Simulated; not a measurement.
# NiI2 (R-3m): electronic structure

Aim: bands, density of states, charges and moments of NiI2 (R-3m) at its relaxed cell.

The COD entry's cell or inner coordinates are ideal or old and differ from later refinements, so a difference from it is no clean test against experiment.

Program: an electronic-structure code. Level of theory: DFT r²SCAN, scalar-relativistic, plane waves, PAW. These are calculated values, not measurements.

The runs add the D3(BJ) dispersion term to the functional named.

4 further runs of the same task are left out: 4 that didn't finish.

**The experiment to reproduce.**

From “Effects of Pressure on the Electronic and Magnetic Properties of Bulk NiI2”, 2023, arxiv:2306.04729, for a bulk crystal of NiI2 at 300 K: lattice constant a 3.922 Å; lattice constant c 19.808 Å.

How close the calculation comes is told below.

### Step 1. The starting structure

The structure is trigonal, space group R-3m (No. 166). Conventional cell: a = 3.933 Å, b = 3.933 Å, c = 19.772 Å, α = 90.00°, β = 90.00°, γ = 120.00°. Ni (site symmetry -3m) is surrounded by 6 I at 2.74 Å. I (site symmetry 3m) is surrounded by 3 Ni at 2.74 Å.

As a file:

```
Ni I
1.0
     1.96637   -1.13529   13.18147
     0.00000    2.27057   13.18147
    -1.96637   -1.13529   13.18147
Ni I
2 4
Direct
  0.00000 0.00000 0.00000
  0.50000 0.50000 0.50000
  0.12797 0.12797 0.12797
  0.37203 0.37203 0.37203
  0.62797 0.62797 0.62797
  0.87203 0.87203 0.87203
```

Starting moments: Ni 1.55, -1.55 μB.

### Step 2. A single point with the electronic structure

Input file input.yaml:

```yaml
crystal:
  lattice:
    - [1.9663739865, -1.1352865505, 13.181471585]
    - [0.0, 2.2705731009, 13.181471585]
    - [-1.9663739865, -1.1352865505, 13.181471585]
  atoms:
    - { symbol: Ni, position: [0.0, 0.0, 0.0], spin: 1.55 }
    - { symbol: I, position: [0.127969309, 0.127969309, 0.127969309] }
    - { symbol: I, position: [0.3720306909, 0.3720306909, 0.3720306909] }
    - { symbol: Ni, position: [0.5, 0.5, 0.5], spin: -1.55 }
    - { symbol: I, position: [0.6279693091, 0.6279693091, 0.6279693091] }
    - { symbol: I, position: [0.872030691, 0.872030691, 0.872030691] }
basis:
  ecutwfc: 500
  ecutrho_ratio: 4
kpoints:
  mp_grid: { grid: [8, 8, 8] }
  band_path:
    path:
      - [[0.0, 0.0, 0.0], [1.0, 1.0, 1.0], [1.31355217, 1.0, 0.68644783]]
      - [[0.68644783, 0.31355217, 0.0], [0.5, 0.5, 0.0], [0.0, 0.0, 0.0], [0.34322392, 0.0, -0.34322392]]
      - [[1.0, 0.65677608, 0.34322392], [1.0, 0.5, 0.5], [0.0, 0.0, 0.0]]
    npoints: 14
hamiltonian:
  xc: r2scan
  dispersion: d3bj
scf:
  occupations: { method: gaussian, width: 0.05 }
  n_extra_bands: 26
output:
  forces: true
  stress: true
  eigenvalues: true
  populations: true
  dos: { projected: true, de: 0.02, nscf_kmesh: { grid: [12, 12, 12] } }
  bader: true
magnetization:
  spin_polarized: true
checkpoint:
  read: start.run
  write: ck
  compress: false
  write_wavefunctions: false
  write_every: 100000
```

start.run is the folder with the converged state of an earlier run on this cell.

The run is started by

```bash
> dft run input.yaml --threads 4 --pin off --max-ram 10240MiB --backend cpu --events-out ev --progress --plain --runs-dir out
```

Output:

```text
Warning: the engine holds no damping parameters fitted to this dispersion correction and functional, so the run takes those fitted to r2scan beside the three-body term, which d3bj leaves out (hamiltonian.dispersion, under Limitations)
Warning: RAYON_NUM_THREADS=4 ignored (pool sized by the plan → 4); use --threads N
basis.fft_grid_basis auto: the FFT boxes are laid along the combinations [[1, 0, -1], [0, 1, -1], [0, 0, 1]] of the cell's own vectors, 3.933, 3.933 and 13.376 Å long. The dense box has 30×30×100 points. Along the cell's own vectors, as sized, it would have 100×100×100, 11.11 times as many. Of the 12 symmetry operations that the crystal satisfies within crystal.symmetry.tolerance (time reversal apart; of a slab, those that keep its plane) the dense box along the cell's own vectors carries 12, and the one as laid loses 8 of those. basis.fft_grid_basis: typed keeps the cell's own vectors: state it where this run's energies or levels are differenced outside the engine with another run's, or held beside a run that keeps those vectors.
scf.n_extra_bands = 26 over 52 filled bands (N_el = 104.0): the run solves 78 bands
Engine: dft, x86_64-unknown-linux-gnu
Pseudopotentials: kind: paw
Pseudopotential: Ni, paw, valence charge 18, recommended cutoff 500 eV (meta_gga), Ni.paw
Pseudopotential: I, paw, valence charge 17, recommended cutoff 500 eV (meta_gga), I.paw
Functional definition: r2SCAN
  parameter k0 = 0.174
  parameter k1 = 0.065
  parameter a1 = 4.9479
  exchange = r2scan_x(k0 = k0, k1 = k1, a1 = a1)
  correlation = r2scan_c
Crystal: 6 atoms, lattice volume = 176.558 Å³
Basis set: ecut = 500 eV, 4489 PW (Γ), FFT grids on a1−a3, a2−a3, a3, exchange–correlation on 120×120×400 points (64 copies of the dense FFT grid, shifted against one another)
Bands: 78, of which v1, the nominal top of the filled ones, is band 52 counted from 1 (51 counted from 0)
Symmetry: 12 space group operations
Space group: R-3m (ITA 166), of the structure as read, at distance tolerance 5.6e-5 Å
Magnetic group: BNS 166.102 (UNI 1332), of the structure as read, at distance tolerance 5.6e-5 Å
k-points: 65 of 512
Non-local potential: Ni, projectors of the file, l = 0: 3, l = 1: 2, l = 2: 3, l = 3: 1
Non-local potential: I, projectors of the file, l = 0: 2, l = 1: 2, l = 2: 2, l = 3: 2
PAW form: soft (Blöchl's): semilocal exchange-correlation on the pseudo side does not see the compensation charge
PAW frozen core: Ni, regenerated for the run's functional (the file was generated under x = pbe(κ = 0.804, μ = 0.2195149727645171), c = pbe(β = 0.06672455060314922))
PAW frozen core: I, regenerated for the run's functional (the file was generated under x = pbe(κ = 0.804, μ = 0.2195149727645171), c = pbe(β = 0.06672455060314922))
PAW one-centre angular grid: Ni, 590 points (default); XC on 160 Gauss nodes
PAW one-centre angular grid: I, 590 points (default); XC on 160 Gauss nodes
Initial density: read from a saved state, or passed on in memory by an earlier SCF of this step, an earlier step, the calling program or the single point that the run made first
Stability of the state it starts from, as read at its close in the collinear treatment: not read, because the mixer in use, unlike msr1, does not test its closes by its own steps (another_mixer); its run was given moments
Starting moments: Σ|m| = 3.1 μB on 2 of 6 sites; this step starts from the density that it was given
Initial wavefunctions: pseudopotential atomic-orbital guess
Functional: x = r2scan, c = r2scan; τ floored in thin density (d = 2e-4 eV/Å³)
the translation (0.5, 0.5, 0.5) carries every atom to within crystal.symmetry.tolerance of an atom of its element with the starting moment reversed, but both spin channels are solved: the run starts from a saved state that isn't shown to keep it, or this solve from the single point that its walk made first
iter 1 solved again at ethr=6.69e-7 eV; its pass at ethr=3.10e-3 eV (dr2=6.96e-4 eV) is discarded
SCF iter   1: F=—  HF=-41805.681704 eV  |F-HF|=—  |Δ(HF+E_count)|=         —  Δρ=1.66e-6 (↑1.66e-6 ↓1.66e-6)  dr2=3.07e-9  dr2_τ=9.11e-10  dr2_m=1.57e-9  M=0.000 μB ∫|m|=4.177 μB  β_m=0.30  ethr=6.69e-7  ⟨swp⟩=7.4  Hψ=79422  notcnv=0  defer=17
eigensolver tolerance schedule: the retry pair's looser diagonalisation over-reported the residual by 226280.36 of it (diagonalisation noise at an unbounded share of the residual, at the tolerance the schedule requests for it); recorded, not acted on — ethr = c·dr2/N_el stays at c = 1.0e-1
preconditioner: auto → Resta (q_TF=auto, 2.498 Å⁻¹)  ε∞=3.1  [insulator: Δε(μ)=1.136 eV  Ē_g=13.305 eV  σ=0.050 eV  W_gap=1.00  n_scr=52 (ndim 8)  ℏωp=19.4 eV  f_vac=0.116  D(μ)=0.00/eV (n_scr^D=0)  ε∞_Penn≈3.1]
spin=Collinear: Resta preconditioning applied to the charge; magnetization (m = ρ↑ − ρ↓) channel mixes plain (no charge-response kernel on spin).
SCF iter   2: F=—  HF=-41805.681501 eV  |F-HF|=—  |Δ(HF+E_count)|=   2.03e-4  Δρ=6.93e-7 (↑6.93e-7 ↓6.92e-7)  dr2=8.35e-10  dr2_τ=7.80e-10  dr2_m=1.35e-10  M=0.000 μB ∫|m|=4.177 μB  β_m=0.30  ethr=2.96e-12  ⟨swp⟩=11.3  Hψ=56370  notcnv=0  κ⁻¹=1.0e0(r=1)
SCF iter   3: F=-41805.681501 eV  HF=-41805.681501 eV  |F-HF|=2.47e-10  |Δ(HF+E_count)|=  4.87e-10  Δρ=3.89e-7 (↑3.89e-7 ↓3.88e-7)  dr2=1.70e-10  dr2_τ=9.55e-11  dr2_m=7.36e-11  M=0.000 μB ∫|m|=4.177 μB  ethr=1.00e-12  ⟨swp⟩=1.0  Hψ=27439  notcnv=0
SCF 1 converged in 3 iterations: F = -41805.681501 eV  dr2 = 1.70e-10
this state was not tested for a lower state beside it, because the mixer in use, unlike msr1, does not test its closes by its own steps (another_mixer; see scf.mixing.algorithm and scf.lower_state_search)
NSCF: frozen V_eff on 101 k-points
the translation (0.5, 0.5, 0.5) carries every atom to within crystal.symmetry.tolerance of an atom of its element with the starting moment reversed, but both spin channels are solved: the SCF whose density it solves on was not solved under it
NSCF: frozen V_eff on 189 k-points
the translation (0.5, 0.5, 0.5) carries every atom to within crystal.symmetry.tolerance of an atom of its element with the starting moment reversed, but both spin channels are solved: the SCF whose density it solves on was not solved under it
SCF converged after 3 iterations
Magnetization: 0.0000 μB (52.0000 up, 52.0000 down)
Absolute magnetization: 4.1786 μB (∫|ρ↑−ρ↓|, with the PAW one-centre terms)
Spin contamination: 1.9928 ħ² per cell (⟨S²⟩ above its minimum at these occupations)
Per-site moments (μB) at R_I (Å): [(1.4052771180281283, 1.1294677264242234), (-0.1844059607982782, 1.1294677273358689), (0.18440595356982942, 1.1294677264242234), (-1.4052770888109207, 1.1294677273358673), (0.18440595356982875, 1.1294677264242234), (-0.18440596079827729, 1.1294677273358673)]
Free energy (F): -41805.681501 eV
Harris-Foulkes:  -41805.681501 eV  (|F-HF|=2.47e-10)
Internal energy: -41805.681501 eV  (E = F + TS)
E sigma→0 (E₀):  -41805.681501 eV
Fermi energy:    8.142722 eV
--- Per-component energies (eV) ---
  E_band       = -2454.591601
  E_kinetic    = 1310.619411
  E_local      = -18989.688163  (includes V_loc(G=0)·N_el)
  E_nonlocal   = 933.965052
  E_hartree    = 8936.560171
  E_xc         = -636.098036
  E_vxc        = -782.869904  (∫ρ·V_xc dr)
  E_paw        = -22653.979919  (= ΣΔE_a)
  E_vpaw       = -2847.665444  (= ΣTr[D̂ρ^β])
  E_aug_tail   = 0.000327  (compensation charges beyond the density's cutoff)
  E_vtau       = 47.926312  (kinetic-family band-sum trace: ∫τ·v_τ [+ j·A + Jᵃ·Aᵃ] dr)
  E_ewald      = -10705.788551
  E_disp       = -0.963869  (pairwise vdW)
  E_core_change = -0.307925  (= ΣΔE_core)
  E_smearing   = -0.000000  (= −TS)
  E_closure    = 0.000000  (closes the sum)
  Σ components = -41805.681501   (vs F -41805.681501, Δ=0.00e0)
--- Forces (eV/Å), atoms counted from 1 ---
  atom   1  Ni     0.00000000     0.00000000     0.00000000
  atom   2  I     -0.00000000    -0.00000000     0.00345614
  atom   3  I      0.00000000     0.00000000    -0.00345603
  atom   4  Ni    -0.00000000     0.00000000    -0.00000000
  atom   5  I     -0.00000000    -0.00000000     0.00345603
  atom   6  I      0.00000000     0.00000000    -0.00345614
  max |Σ_I F_I| component: 1.16e-18 eV/Å
--- Stress (GPa, compression-positive) ---
       -0.028477       0.000000      -0.000000
        0.000000      -0.028477       0.000000
       -0.000000       0.000000      -0.030159
  P = ⅓ Tr σ = -0.0290 GPa (-0.290 kbar)
--- Band table (eV; the first three rows and the last of 130) ---
  k-point 0 ↑: bands = ["-100.7209", "-98.1946", "-59.6397", "-59.6170", "-59.6170", "-57.2009", "-57.2009", "-57.1944", "-37.9708", "-37.9708", "-37.9708", "-37.9708", "-37.9493", "-37.9493", "-37.9476", "-37.9476", "-37.9414", "-37.9410", "-37.9233", "-37.9233", "-37.9231", "-37.9231", "-37.9061", "-37.9061", "-37.9043", "-37.9043", "-37.8965", "-37.8960", "-6.2763", "-5.9862", "-5.3924", "-5.0068", "2.5694", "3.4177", "3.4177", "3.5314", "4.9576", "4.9576", "5.2735", "5.2735", "5.3762", "5.3816", "6.1052", "6.1527", "6.1527", "6.8984", "6.8984", "7.1430", "7.1784", "7.1784", "7.5665", "7.5665", "9.3453", "9.3453", "12.1745", "12.7587", "13.0459", "13.2838", "14.4716", "14.4716", "14.7007", "14.7007", "16.3010", "16.4535", "16.9194", "16.9194", "17.0832", "17.2962", "17.2962", "17.7181", "18.7123", "18.8035", "19.1915", "19.3375", "19.3375", "19.3555", "19.3555", "20.2310"]
  k-point 1 ↑: bands = ["-100.7209", "-98.1945", "-59.6397", "-59.6170", "-59.6170", "-57.2010", "-57.2009", "-57.1944", "-37.9708", "-37.9707", "-37.9705", "-37.9705", "-37.9493", "-37.9493", "-37.9478", "-37.9476", "-37.9412", "-37.9408", "-37.9233", "-37.9231", "-37.9230", "-37.9228", "-37.9061", "-37.9061", "-37.9044", "-37.9043", "-37.8963", "-37.8959", "-6.1563", "-5.8671", "-5.3226", "-4.9453", "2.7232", "3.3350", "3.4286", "3.5981", "4.7985", "4.8621", "4.9341", "5.2654", "5.2998", "5.6271", "5.8261", "6.0252", "6.0890", "6.3213", "6.6843", "6.7332", "6.9130", "7.0371", "7.2282", "7.5108", "9.0083", "9.2993", "12.7161", "13.2019", "13.3456", "13.8197", "14.1448", "14.8772", "14.9278", "15.0535", "15.7150", "16.1847", "16.4156", "16.5775", "16.8111", "17.1657", "17.6749", "18.0589", "18.5082", "18.6118", "18.7397", "19.4575", "19.4694", "20.0650", "20.1732", "20.6165"]
  k-point 2 ↑: bands = ["-100.7209", "-98.1945", "-59.6397", "-59.6172", "-59.6170", "-57.2011", "-57.2010", "-57.1944", "-37.9708", "-37.9706", "-37.9697", "-37.9697", "-37.9494", "-37.9494", "-37.9482", "-37.9476", "-37.9408", "-37.9404", "-37.9234", "-37.9230", "-37.9223", "-37.9221", "-37.9062", "-37.9062", "-37.9048", "-37.9043", "-37.8958", "-37.8955", "-5.8319", "-5.5442", "-5.1544", "-4.7981", "3.1016", "3.1693", "3.4500", "3.4897", "4.0540", "4.2140", "4.8699", "4.9076", "5.0843", "5.3729", "5.5862", "5.7459", "5.8450", "6.0157", "6.0817", "6.1958", "6.4839", "6.6870", "7.0301", "7.4058", "8.8772", "9.2355", "12.0215", "12.2562", "13.7675", "14.2045", "14.3304", "15.1481", "15.5095", "15.6806", "15.7479", "16.1025", "16.4778", "16.6397", "17.3458", "17.6416", "17.7297", "18.2215", "18.3626", "19.1633", "19.2238", "19.3978", "19.8093", "20.7678", "21.5093", "21.5676"]
  k-point 64 ↓: bands = ["-100.7209", "-98.1945", "-59.6397", "-59.6170", "-59.6170", "-57.2009", "-57.2009", "-57.1944", "-37.9708", "-37.9708", "-37.9708", "-37.9708", "-37.9493", "-37.9493", "-37.9476", "-37.9476", "-37.9414", "-37.9410", "-37.9233", "-37.9233", "-37.9231", "-37.9231", "-37.9061", "-37.9061", "-37.9043", "-37.9043", "-37.8965", "-37.8960", "-6.2568", "-6.0293", "-5.3278", "-5.0491", "2.8715", "3.0548", "3.4178", "3.4178", "4.9576", "4.9576", "5.2733", "5.2733", "5.3054", "5.8966", "6.1520", "6.1520", "6.4010", "6.5020", "6.9141", "6.9141", "7.1549", "7.1549", "7.5753", "7.5753", "9.3452", "9.3452", "12.6631", "12.8227", "12.9404", "12.9556", "14.5369", "14.5369", "14.6221", "14.6221", "16.0642", "16.1396", "17.0189", "17.0189", "17.2268", "17.2268", "17.4600", "17.6865", "19.0186", "19.1090", "19.1532", "19.1532", "19.3606", "19.3606", "19.9670", "20.0333"]
--- Löwdin populations: 6 sites ---
  site symbol       q [e]    m [muB]
     0     Ni     17.2167     1.3469
     1      I     17.2824    -0.3239
     2      I     17.2824     0.3239
     3     Ni     17.2167    -1.3469
     4      I     17.2824     0.3239
     5      I     17.2824    -0.3239
  spilling = 0.004204 (of n_electrons = 104.000000)
--- Bader charges: 6 sites ---
  site symbol  charge [e]  shift [e]    m [muB]
     0     Ni      0.7037     0.0046     1.3921
     1      I     -0.3518     0.0023    -0.2801
     2      I     -0.3518     0.0023     0.2801
     3     Ni      0.7037     0.0046    -1.3921
     4      I     -0.3518     0.0023     0.2801
     5      I     -0.3518     0.0023    -0.2801
  estimated error of the sums over rays = 5.1e-4 e
```

Wall time 10 min (4 threads of AMD EPYC, shared host); peak memory 3.1 GiB.

In short: volume 29.426 Å³/atom, pressure -0.03 GPa, mesh gap 1.14 eV, moments in the atoms' spheres Ni 1.41, -1.41; I -0.18, 0.18 μB.

Levels next to the Fermi level at the named points, in eV from the valence-band top:

| point | filled | empty |
| --- | --- | --- |
| Γ ↑ | -0.40 -0.01 -0.01 | 1.77 1.77 4.60 |
| T ↑ | -0.40 -0.01 -0.01 | 1.77 1.77 4.60 |
| H2 ↑ | -1.34 -0.99 -0.79 | 1.26 1.39 4.37 |
| H0 ↑ | -1.34 -0.99 -0.79 | 1.26 1.39 4.37 |
| L ↑ | -1.40 -0.52 -0.29 | 1.61 1.63 3.03 |
| S0 ↑ | -1.37 -0.92 -0.88 | 1.29 1.33 4.37 |
| S2 ↑ | -1.37 -0.92 -0.88 | 1.29 1.33 4.37 |
| F ↑ | -1.40 -0.52 -0.29 | 1.61 1.63 3.03 |
| Γ ↓ | -0.40 -0.01 -0.01 | 1.77 1.77 4.60 |
| T ↓ | -0.40 -0.01 -0.01 | 1.77 1.77 4.60 |
| H2 ↓ | -1.34 -0.99 -0.79 | 1.26 1.39 4.37 |
| H0 ↓ | -1.34 -0.99 -0.79 | 1.26 1.39 4.37 |
| L ↓ | -1.40 -0.52 -0.29 | 1.61 1.63 3.03 |
| S0 ↓ | -1.37 -0.92 -0.88 | 1.29 1.33 4.37 |
| S2 ↓ | -1.37 -0.92 -0.88 | 1.29 1.33 4.37 |
| F ↓ | -1.40 -0.52 -0.29 | 1.61 1.63 3.03 |

Highest filled and lowest empty level along the path:

| distance (1/Å) | highest filled (eV) | lowest empty (eV) |
| --- | --- | --- |
| 0.00 | -0.01 | 1.77 |
| 0.14 | 0.00 | 1.77 |
| 0.27 | 0.00 | 1.77 |
| 0.41 | -0.01 | 1.77 |
| 0.62 | -0.05 | 1.61 |
| 0.91 | -0.37 | 1.43 |
| 1.19 | -0.49 | 1.17 |
| 1.48 | -0.79 | 1.26 |
| 1.61 | -0.84 | 1.27 |
| 1.78 | -0.63 | 1.27 |
| 1.95 | -0.47 | 1.51 |
| 2.14 | -0.29 | 1.60 |
| 2.41 | -0.23 | 1.37 |
| 2.68 | -0.11 | 1.29 |
| 2.94 | -0.01 | 1.73 |
| 3.25 | -0.16 | 1.47 |
| 3.56 | -0.43 | 1.28 |
| 3.87 | -0.61 | 1.18 |
| 4.11 | -0.88 | 1.29 |
| 4.25 | -0.70 | 1.24 |
| 4.39 | -0.57 | 1.37 |
| 4.54 | -0.35 | 1.58 |
| 4.75 | -0.28 | 1.58 |
| 5.03 | -0.19 | 1.35 |
| 5.30 | -0.07 | 1.38 |
| 5.58 | -0.01 | 1.77 |

States per cell in windows of 1 eV (zero at the valence-band top), total and by projection:

| from | to | up | down | I 5p | Ni 3d | Ni 4s |
| --- | --- | --- | --- | --- | --- | --- |
| -7 | -6 | 0.00 | 0.00 | 0.00 | 0.00 | 0.00 |
| -6 | -5 | 0.35 | 0.35 | 0.49 | 0.05 | 0.14 |
| -5 | -4 | 3.84 | 3.84 | 4.35 | 2.53 | 0.57 |
| -4 | -3 | 2.40 | 2.40 | 2.93 | 1.68 | 0.06 |
| -3 | -2 | 5.73 | 5.73 | 5.02 | 6.17 | 0.10 |
| -2 | -1 | 5.12 | 5.12 | 4.32 | 5.72 | 0.05 |
| -1 | 0 | 2.57 | 2.57 | 4.10 | 0.97 | 0.00 |
| 0 | 1 | 0.00 | 0.00 | 0.00 | 0.00 | 0.00 |
| 1 | 2 | 2.00 | 2.00 | 1.25 | 2.64 | 0.01 |
| 2 | 3 | 0.00 | 0.00 | 0.00 | 0.00 | 0.00 |
| 3 | 4 | 0.39 | 0.39 | 0.17 | 0.01 | 0.41 |
| 4 | 5 | 1.24 | 1.24 | 0.59 | 0.02 | 1.18 |

The projection uses the shells of the potentials' files: it has no valence p orbitals on Ni, so such weight is missing from the shares.

Spin moments on the atoms, as numbers (put along z; the direction is arbitrary without spin–orbit coupling):

| atom | x (μB) | y (μB) | z (μB) |
| --- | --- | --- | --- |
| Ni1 | 0.00 | 0.00 | 1.41 |
| I2 | 0.00 | 0.00 | -0.18 |
| I3 | 0.00 | 0.00 | 0.18 |
| Ni4 | 0.00 | 0.00 | -1.41 |
| I5 | 0.00 | 0.00 | 0.18 |
| I6 | 0.00 | 0.00 | -0.18 |

### Step 3. Results

```
               quantity                             value
               pressure                         -0.03 GPa
                    gap     1.16 eV on the path, indirect
spin moments in spheres  Ni 1.41, -1.41; I -0.18, 0.18 μB
          Bader charges               Ni +0.70; I -0.35 e
```

Only this one magnetic order is considered here. It has an indirect gap of 1.16 eV on the path (valence top between Γ and T, conduction bottom between Γ and S0); the top 0.3 eV of the valence band is led by I 5p (85 % of the projected weight), the lowest 0.3 eV of the conduction band by Ni 3d (71 % of the projected weight, then I 5p with 28 %). Bader charges of up to 0.7 e point to polar bonding. The Bader partition leaves Ni most positive, at +0.70 e. Measured lattice constant a of NiI2: 3.922 Å (300 K; quoted in “Effects of Pressure on the Electronic and Magnetic Properties of Bulk NiI2”, 2023, arxiv:2306.04729). This calculation gives 3.933 Å (+0.3 %). The calculation is for 0 K without zero-point motion. Against the measured lattice constant c of NiI2, 19.808 Å (300 K; quoted in “Effects of Pressure on the Electronic and Magnetic Properties of Bulk NiI2”, 2023, arxiv:2306.04729), the calculated 19.772 Å is off by -0.2 %.

The gaps are Kohn-Sham values of a semilocal functional, not quasiparticle or optical gaps. Such gaps usually fall short of the measured ones; spin-orbit coupling, left out here, narrows gaps with I, so the two errors partly cancel.
